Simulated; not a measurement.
**BAs+ (quartet): correlated methods under varied settings**

What do other methods and options give for BAs+ (quartet) at this geometry, and how long do they take?

Program: an electronic-structure code, Gaussian basis. Level of theory: the settings change from run to run. These are calculated values, not measurements.

11 further runs of the same task are left out: 6 that didn't finish, 5 set aside as unsound or not needed.

## (1) The geometry

The geometry is a PBE0/def2-TZVP stationary point (not a proven minimum). No spin-orbit coupling is included. The filled d shell of As may be among the frozen orbitals whatever the setting's name suggests; the logs give the count.

2 atoms, charge 1, spin multiplicity 4.

Atoms are counted from 1 here; the program's logs count them from 0.

Bond lengths: B1–As2 1.968 Å.

## (2) BCCD on ROHF/cc-pVDZ

File in.yaml:

```yaml
crystal:
  periodic: [false, false, false]
  atoms:
    - {symbol: B, position_ang: [0.000000, 0.000000, 0.000000]}
    - {symbol: As, position_ang: [0.000000, 0.000000, 1.967500]}
basis:
  gaussian: {orbitals: cc-pVDZ, point_charges: [{charge: 0.50, position_ang: [3.214, 0.457, -0.455]}]}
total_charge: 1
magnetization: {spin_polarized: false, initial_magnetization: 3}
correlation: {method: bccd, electrons: outside_noble_gas, diis_vectors: 2}
```

On the command line:

```bash
dft run in.yaml --threads 1 --pin off --events-out ev --progress --plain --max-ram 2393MiB
```

The log of the run:

```text
Functional definition: HF
  name "HF"
  cite "Fock, Z. Phys. 61, 126 (1930) doi:10.1007/BF01340294"
  parent pbe
  exchange = exact_x
  correlation = 0
462 factors; integrals over basis functions are off by at most 9.0e-4 eV
mean field evaluation 1: about -61453.1080 eV, gradient 5.7e0 eV
mean field evaluation 2: about -61453.1597 eV, gradient 5.8e0 eV
mean field evaluation 4: about -61453.6966 eV, gradient 1.3e0 eV
mean field evaluation 8: about -61453.7825 eV, gradient 2.1e-1 eV
mean field evaluation 16: about -61453.1080 eV, gradient 5.7e0 eV
mean field evaluation 32: about -61450.8062 eV, gradient 1.3e0 eV
mean field evaluation 64: about -61450.5902 eV, gradient 2.4e-1 eV
mean field evaluation 96: about -61450.8223 eV, gradient 8.0e-1 eV
mean field -61453.78397283 eV, -2258.3849061307 hartree, gradient 1.6e-6 eV, S^2 3.750000; 2 other end points of the search recorded, 0 dependent functions left out
mean field evaluation 128: about -61453.8880 eV, gradient 1.0e-2 eV
determinant -61453.78397283 eV, -2258.3849061307 hartree, with singles and doubles -61457.43189622 eV, -2258.5189648426 hartree
determinant -61450.83261910 eV, -2258.2764458816 hartree, with singles and doubles -61453.92604628 eV, -2258.3901272336 hartree
determinant -61450.59491489 eV, -2258.2677104128 hartree, with singles and doubles -61453.70971089 eV, -2258.3821770548 hartree
15 core orbitals not correlated: weight in the atoms' cores, before any rotation towards them, 1.000 or more for the frozen orbitals, at most 0.000 for the correlated occupied ones
reference -61453.78397283 eV, -2258.3849061307 hartree; 5, 2 occupied and 21, 24 virtual orbitals, 462 factors
second order -2.82510666 eV of doubles, -0.05689733 eV of singles
cycle   1  -3.64261742 eV  change    5.3e-3 eV  update   2.0e-2
cycle   2  -3.63694321 eV  change    5.7e-3 eV  update   4.7e-3
cycle   3  -3.63694051 eV  change    2.7e-6 eV  update   2.8e-3
cycle   4  -3.63648951 eV  change    4.5e-4 eV  update   1.5e-3
cycle   5  -3.63753561 eV  change   -1.0e-3 eV  update   8.8e-4
cycle   6  -3.63770991 eV  change   -1.7e-4 eV  update   4.6e-4
cycle   7  -3.63799362 eV  change   -2.8e-4 eV  update   1.8e-4
cycle   8  -3.63804683 eV  change   -5.3e-5 eV  update   1.1e-4
cycle   9  -3.63806858 eV  change   -2.2e-5 eV  update   4.7e-5
cycle  10  -3.63805956 eV  change    9.0e-6 eV  update   3.2e-5
cycle  11  -3.63806527 eV  change   -5.7e-6 eV  update   1.8e-5
cycle  12  -3.63805684 eV  change    8.4e-6 eV  update   1.3e-5
cycle  13  -3.63805362 eV  change    3.2e-6 eV  update   9.1e-6
cycle  14  -3.63804903 eV  change    4.6e-6 eV  update   4.9e-6
cycle  15  -3.63804904 eV  change   -4.0e-9 eV  update   2.6e-6
Total energy: -61457.42202187 eV, -2258.5186019668 hartree
```

It took 2.4 s on 1 thread of Arm Neoverse N1, shared host.

From the report: correlation -3.6380 eV; largest double amplitude 0.07.

## (3) CCSD on ROHF/cc-pVDZ

File in.yaml:

```yaml
crystal:
  periodic: [false, false, false]
  atoms:
    - {symbol: B, position_ang: [0.000000, 0.000000, 0.000000]}
    - {symbol: As, position_ang: [0.000000, 0.000000, 1.967500]}
basis:
  gaussian: {orbitals: cc-pVDZ}
total_charge: 1
magnetization: {spin_polarized: false, initial_magnetization: 3}
correlation: {method: ccsd, electrons: valence}
output: {forces: true}
```

Same command.

The log of the run:

```text
Functional definition: HF
  name "HF"
  cite "Fock, Z. Phys. 61, 126 (1930) doi:10.1007/BF01340294"
  parent pbe
  exchange = exact_x
  correlation = 0
462 factors; integrals over basis functions are off by at most 9.0e-4 eV
mean field evaluation 1: about -61455.0258 eV, gradient 5.9e0 eV
mean field evaluation 2: about -61455.0733 eV, gradient 6.0e0 eV
mean field evaluation 4: about -61455.6309 eV, gradient 1.6e0 eV
mean field evaluation 8: about -61455.7223 eV, gradient 3.1e-1 eV
mean field evaluation 16: about -61455.7251 eV, gradient 2.4e-6 eV
mean field evaluation 32: about -61452.3410 eV, gradient 1.2e0 eV
mean field evaluation 64: about -61451.8621 eV, gradient 6.5e0 eV
mean field -61455.72508816 eV, -2258.4562408033 hartree, gradient 2.4e-6 eV, S^2 3.750000; 2 other end points of the search recorded, 0 dependent functions left out
mean field evaluation 96: about -61454.9700 eV, gradient 6.6e0 eV
determinant -61455.72508816 eV, -2258.4562408033 hartree, with singles and doubles -61459.75518126 eV, -2258.6043439930 hartree
determinant -61452.55373561 eV, -2258.3396957467 hartree, with singles and doubles -61456.04091537 eV, -2258.4678472391 hartree
determinant -61452.31221722 eV, -2258.3308201097 hartree, with singles and doubles -61456.54993214 eV, -2258.4865532604 hartree
10 core orbitals not correlated: weight in the atoms' cores, before any rotation towards them, 1.000 or more for the frozen orbitals, at most 0.000 for the correlated occupied ones
reference -61455.72508816 eV, -2258.4562408033 hartree; 10, 7 occupied and 21, 24 virtual orbitals, 462 factors
second order -3.22515842 eV of doubles, -0.06625267 eV of singles
cycle   1  -4.03075403 eV  change   -6.6e-4 eV  update   1.7e-3
cycle   2  -4.03239055 eV  change   -1.6e-3 eV  update   1.3e-3
cycle   3  -4.03233401 eV  change    5.7e-5 eV  update   3.8e-4
cycle   4  -4.03250583 eV  change   -1.7e-4 eV  update   1.9e-4
cycle   5  -4.03278535 eV  change   -2.8e-4 eV  update   5.2e-5
cycle   6  -4.03286178 eV  change   -7.6e-5 eV  update   2.3e-5
cycle   7  -4.03285742 eV  change    4.4e-6 eV  update   6.2e-6
cycle   8  -4.03285695 eV  change    4.6e-7 eV  update   1.5e-6
cycle   9  -4.03285696 eV  change   -5.6e-9 eV  update   5.2e-7
the calculation of the forces begins
Total energy: -61459.75794512 eV, -2258.6044455629 hartree
Atom 0 at     0.000000     0.000000     0.000000 Å, force    -0.000000    -0.000000    -0.715466 eV/Å
Atom 1 at     0.000000     0.000000     1.967500 Å, force     0.000000     0.000000     0.715466 eV/Å
Dipole moment:     0.000000     0.000000    -0.525895 e Å
```

It took 5.5 s on 1 thread of Arm Neoverse N1, shared host.

From the report: correlation -4.0329 eV; T1 0.026; largest double amplitude 0.07.

## (4) CCSD(T)/cc-pVDZ

File in.yaml:

```yaml
crystal:
  periodic: [false, false, false]
  atoms:
    - {symbol: B, position_ang: [0.000000, 0.000000, 0.000000]}
    - {symbol: As, position_ang: [0.000000, 0.000000, 1.967500]}
basis:
  gaussian: {orbitals: cc-pVDZ, point_charges: [{charge: 1.00, position_ang: [3.609, 0.114, 0.911]}]}
total_charge: 1
magnetization: {spin_polarized: false, initial_magnetization: 3}
hamiltonian: {xc: {name: B3LYP}}
correlation: {method: ccsd_t, electrons: valence}
scf: {omitted_lower_state_checks: [cluster_reference]}
output: {forces: true}
```

The command is unchanged.

The log of the run:

```text
Functional definition: B3LYP
  name "B3LYP"
  cite "Stephens, Devlin, Chabalowski & Frisch, J. Phys. Chem. 98, 11623 (1994) doi:10.1021/j100096a001"
  cite "Becke, Phys. Rev. A 38, 3098 (1988) doi:10.1103/PhysRevA.38.3098"
  cite "Lee, Yang & Parr, Phys. Rev. B 37, 785 (1988) doi:10.1103/PhysRevB.37.785"
  cite "Vosko, Wilk & Nusair, Can. J. Phys. 58, 1200 (1980) doi:10.1139/p80-159"
  parameter a0 = 0.2
  parameter ax = 0.72
  parameter ac = 0.81
  exchange = (1 - a0 - ax)*slater_x + ax*b88_x + a0*exact_x
  correlation = (1 - ac)*vwn_rpa_c + ac*lyp_c
these checks for a lower state are left out or cut short: cluster_reference
462 factors; integrals over basis functions are off by at most 9.0e-4 eV
mean field evaluation 1: about -61500.5652 eV, gradient 1.1e1 eV
mean field evaluation 2: about -61500.5864 eV, gradient 1.1e1 eV
mean field evaluation 4: about -61501.0025 eV, gradient 5.8e0 eV
mean field evaluation 8: about -61501.2393 eV, gradient 5.8e-2 eV
mean field evaluation 16: about -61501.2393 eV, gradient 2.2e-5 eV
mean field -61501.23933356 eV, -2260.1288584709 hartree, gradient 1.8e-6 eV, S^2 3.750000; 0 other end points of the search recorded, 0 dependent functions left out
10 core orbitals not correlated: weight in the atoms' cores, before any rotation towards them, 1.000 or more for the frozen orbitals, at most 0.000 for the correlated occupied ones
reference -61451.60318810 eV, -2258.3047637699 hartree; 10, 7 occupied and 21, 24 virtual orbitals, 462 factors
second order -3.59375961 eV of doubles, -0.33461280 eV of singles
cycle   1  -4.15136075 eV  change   -2.3e-1 eV  update   7.6e-2
cycle   2  -4.32031338 eV  change   -1.7e-1 eV  update   2.6e-2
cycle   3  -4.37534689 eV  change   -5.5e-2 eV  update   1.6e-2
cycle   4  -4.38166096 eV  change   -6.3e-3 eV  update   7.2e-3
cycle   5  -4.38487764 eV  change   -3.2e-3 eV  update   3.4e-3
cycle   6  -4.38553121 eV  change   -6.5e-4 eV  update   1.4e-3
cycle   7  -4.38599673 eV  change   -4.7e-4 eV  update   5.8e-4
cycle   8  -4.38622845 eV  change   -2.3e-4 eV  update   1.9e-4
cycle   9  -4.38620100 eV  change    2.7e-5 eV  update   6.5e-5
cycle  10  -4.38622592 eV  change   -2.5e-5 eV  update   2.4e-5
cycle  11  -4.38623213 eV  change   -6.2e-6 eV  update   1.1e-5
cycle  12  -4.38623240 eV  change   -2.7e-7 eV  update   5.4e-6
cycle  13  -4.38623249 eV  change   -9.1e-8 eV  update   3.0e-6
cycle  14  -4.38623037 eV  change    2.1e-6 eV  update   1.6e-6
cycle  15  -4.38623151 eV  change   -1.1e-6 eV  update   6.5e-7
perturbative correction -0.20314842 eV, -0.0074655669 hartree
the calculation of the forces begins
Total energy: -61456.19256803 eV, -2258.4734203717 hartree
Atom 0 at     0.000000     0.000000     0.000000 Å, force    -0.323440    -0.010217    -1.043060 eV/Å
Atom 1 at     0.000000     0.000000     1.967500 Å, force    -0.524869    -0.016579     1.115066 eV/Å
Dipole moment:    -0.208445    -0.006584    -0.471417 e Å
Checks for a lower state left out: cluster_reference
```

It took 8 s on 1 thread of Arm Neoverse N1, shared host.

From the report: correlation -4.5894 eV; T1 0.015; largest double amplitude 0.07. The orbitals are Kohn-Sham ones, so correlation energy and T1 don't compare with those on Hartree-Fock orbitals.

## (5) CASSCF(7,5)/6-31G

File in.yaml:

```yaml
crystal:
  periodic: [false, false, false]
  atoms:
    - {symbol: B, position_ang: [0.000000, 0.000000, 0.000000]}
    - {symbol: As, position_ang: [0.000000, 0.000000, 1.967500]}
basis:
  gaussian: {orbitals: 6-31G}
total_charge: 1
magnetization: {spin_polarized: false, initial_magnetization: 3}
correlation: {active_space: {window: {electrons: 7, orbitals: 5}, states: [{multiplicity: 4, weights: [1, 0.5, 1, 1]}]}}
```

Launched as before.

The log of the run:

```text
Functional definition: HF
  name "HF"
  cite "Fock, Z. Phys. 61, 126 (1930) doi:10.1007/BF01340294"
  parent pbe
  exchange = exact_x
  correlation = 0
626 factors; integrals over basis functions are off by at most 1.3e-7 eV
mean field evaluation 1: about -61446.0520 eV, gradient 7.7e0 eV
mean field evaluation 2: about -61446.0965 eV, gradient 7.8e0 eV
mean field evaluation 4: about -61446.6620 eV, gradient 2.2e0 eV
mean field evaluation 8: about -61446.8002 eV, gradient 3.0e-1 eV
mean field evaluation 16: about -61446.8030 eV, gradient 2.5e-5 eV
mean field -61446.80301056 eV, -2258.1283604992 hartree, gradient 2.7e-6 eV, S^2 3.750000; 0 other end points of the search recorded, 0 dependent functions left out
reference -61446.80301056 eV, -2258.1283604992 hartree; 20, 17 occupied and 18, 21 virtual orbitals, 626 factors
state -61446.65119253 eV, -2258.1227812892 hartree
state -61442.85864698 eV, -2257.9834078110 hartree
state -61442.85864698 eV, -2257.9834078110 hartree
state -61440.86449436 eV, -2257.9101240540 hartree
an earlier search ended where averaged states of different weights were degenerate, so these states were given the mean of their weights and the orbitals were optimised with it
Total energy: -61443.37247353 eV, -2258.0022905885 hartree
```

Run time: 2.5 s. Hardware: 1 thread of Arm Neoverse N1, shared host.

From the report: 10 determinants; active occupations (of the averaged states) 1.99, 1.29, 1.29, 1.21, 1.21.

[end of part 1 of 2]
